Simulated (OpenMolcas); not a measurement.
# Mn³⁺ among point charges: CASSCF and CASPT2 levels and susceptibility

Aim: the splitting of the states of Mn³⁺ in the field of 5 point charges, its lowest levels with spin-orbit coupling and its magnetic susceptibility.

The numbers are computed with OpenMolcas 26.06 (state-averaged CASSCF and CASPT2, spin-orbit coupling by RASSI with atomic mean-field integrals), except any that are marked as measured or tabulated.

### Step 1. Starting point

| Item | Value |
| --- | --- |
| Species | Mn³⁺ (manganese, Z = 25, 22 electrons) |
| Basis | ANO-RCC-VDZP [5s4p2d1f], 34 functions |
| Scalar Hamiltonian | DKH2, point nucleus |
| Inactive shells | 1s 2s 2p 3s 3p |
| Active space | 4 electrons in 5 orbitals (3d) |
| Some configurations of this space | 3d4 |
| Orbitals | optimised for each spin and parity, averaged over all roots |

The outer shells:

3d4
```
3d [↑ ][↑ ][↑ ][↑ ][  ]
```

The ion sits among 5 point charges of -1.5 e arranged as a trigonal bipyramid (D3h), 2.01 Å from the ion, with the axial distance 2.372 Å.

Each step is its own input file, run in one work folder so that later steps find the files of earlier ones. Labels, J, g values, rates, χT and fits are worked out afterwards by a script from the matrices that RASSI stores.

### Step 2. Basis and integrals

Input file a.inp:

```
&GATEWAY
Coord
1

Mn 0.0 0.0 0.0
Basis=ANO-RCC-VDZP
Group=NoSym
NoMove
AngMom=0.0 0.0 0.0
AMFI
XField
5 Angstrom 0
2.010000 0.000000 0.000000 -1.500000
-1.005000 1.740711 0.000000 -1.500000
-1.005000 -1.740711 0.000000 -1.500000
0.000000 0.000000 2.371800 -1.500000
0.000000 0.000000 -2.371800 -1.500000
&SEWARD
```

Log:

```text
Basis set label: MN.ANO-RCC...5S4P2D1F.

      Electronic valence basis set:
      ------------------
      Associated Effective Charge  25.000000 au
      Associated Actual Charge     25.000000 au
      Nuclear Model: Point charge

      Shell  nPrim  nBasis  Cartesian Spherical Contaminant
         s      21       5        X
         p      15       4        X
         d      10       2                 X
         f       6       1                 X
                  Relativistic Douglas-Kroll-Hess integrals:
                    - DKH order of Hamiltonian: 2
                    - DKH order of Properties : 0
                  Atomic mean-field integrals
```

### Step 3. Reference wave functions, quintets, 5 roots

Input file a.inp:

```
&RASSCF
FileOrb=start.orb
Symmetry=1
Spin=5
nActEl=4 0 0
Inactive=9
Ras2=5
CIRoot=5 5 1
SDav=5
CIMx=300
Iter=120 100
PrWF=0.3
OrbListing=Nothing
MaxOrb=0
>>> COPY $Project.JobIph JOB001
```

start.orb holds the contracted functions of the basis, ordered by shell, or the orbitals of the step before.

Log, shortened:

```text
[...]
      Number of active orbitals                  5
[...]
      Spin quantum number                      2.0
[...]
      Active orbitals                            5
[...]
      Number of CSFs                             5
      Number of root(s) required                 5
[...]
      Convergence after  8 iterations
[...]
      Natural orbitals and occupation numbers for root  1
      sym 1:  -0.000000   1.000000   1.000000   1.000000   1.000000
      Natural orbitals and occupation numbers for root  2
      sym 1:   1.000000   1.000000   0.000000   1.000000   1.000000
      Natural orbitals and occupation numbers for root  3
      sym 1:   1.000000   1.000000   0.000000   1.000000   1.000000
::    RASSCF root number  1 Total energy:  -1160.96986046
::    RASSCF root number  2 Total energy:  -1160.96986046
::    RASSCF root number  3 Total energy:  -1160.96831652
::    RASSCF root number  4 Total energy:  -1160.96279472
::    RASSCF root number  5 Total energy:  -1160.96279472
```

### Step 4. Reference wave functions, triplets, 45 roots

Input file a.inp:

```
&RASSCF
FileOrb=start.orb
Symmetry=1
Spin=3
nActEl=4 0 0
Inactive=9
Ras2=5
CIRoot=45 45 1
SDav=45
CIMx=300
Iter=120 100
PrWF=0.3
OrbListing=Nothing
MaxOrb=0
>>> COPY $Project.JobIph JOB002
```

Log, shortened:

```text
[...]
      Number of active orbitals                  5
[...]
      Spin quantum number                      1.0
[...]
      Active orbitals                            5
[...]
      Number of CSFs                            45
      Number of root(s) required                45
[...]
      Convergence after  7 iterations
[...]
      Natural orbitals and occupation numbers for root  1
      sym 1:   1.240517   0.655744   0.207478   1.240517   0.655744
      Natural orbitals and occupation numbers for root  2
      sym 1:   1.240279   0.655841   0.207759   1.240279   0.655841
      Natural orbitals and occupation numbers for root  3
      sym 1:   1.002687   0.781022   0.437995   0.997290   0.781006
::    RASSCF root number  1 Total energy:  -1160.86486848
::    RASSCF root number  2 Total energy:  -1160.86483731
::    RASSCF root number  3 Total energy:  -1160.86268994
[...]
::    RASSCF root number 27 Total energy:  -1160.83035508
::    RASSCF root number 28 Total energy:  -1160.83035508
::    RASSCF root number 29 Total energy:  -1160.82892271
::    RASSCF root number 30 Total energy:  -1160.82886581
```

### Step 5. Reference wave functions, singlets, 50 roots

Input file a.inp:

```
&RASSCF
FileOrb=start.orb
Symmetry=1
Spin=1
nActEl=4 0 0
Inactive=9
Ras2=5
CIRoot=50 50 1
SDav=50
CIMx=300
Iter=120 100
PrWF=0.3
OrbListing=Nothing
MaxOrb=0
>>> COPY $Project.JobIph JOB003
```

Log, shortened:

```text
[...]
      Number of active orbitals                  5
[...]
      Spin quantum number                      0.0
[...]
      Active orbitals                            5
[...]
      Number of CSFs                            50
      Number of root(s) required                50
[...]
      Convergence after  7 iterations
[...]
      Natural orbitals and occupation numbers for root  1
      sym 1:   0.302274   1.340012   0.508851   1.340012   0.508851
      Natural orbitals and occupation numbers for root  2
      sym 1:   0.129932   1.339951   0.555208   1.067809   0.907100
      Natural orbitals and occupation numbers for root  3
      sym 1:   0.554014   1.067809   0.907752   1.339951   0.130474
::    RASSCF root number  1 Total energy:  -1160.81390435
::    RASSCF root number  2 Total energy:  -1160.81245780
::    RASSCF root number  3 Total energy:  -1160.81245780
[...]
::    RASSCF root number 27 Total energy:  -1160.75464155
::    RASSCF root number 28 Total energy:  -1160.75464155
::    RASSCF root number 29 Total energy:  -1160.72772748
::    RASSCF root number 30 Total energy:  -1160.72676478
```

(Continued in part 2 of 2.)

Of two timed runs behind this, the shorter needed 5.1 s of wall time and the longer 19 s, on one thread (processor not recorded).
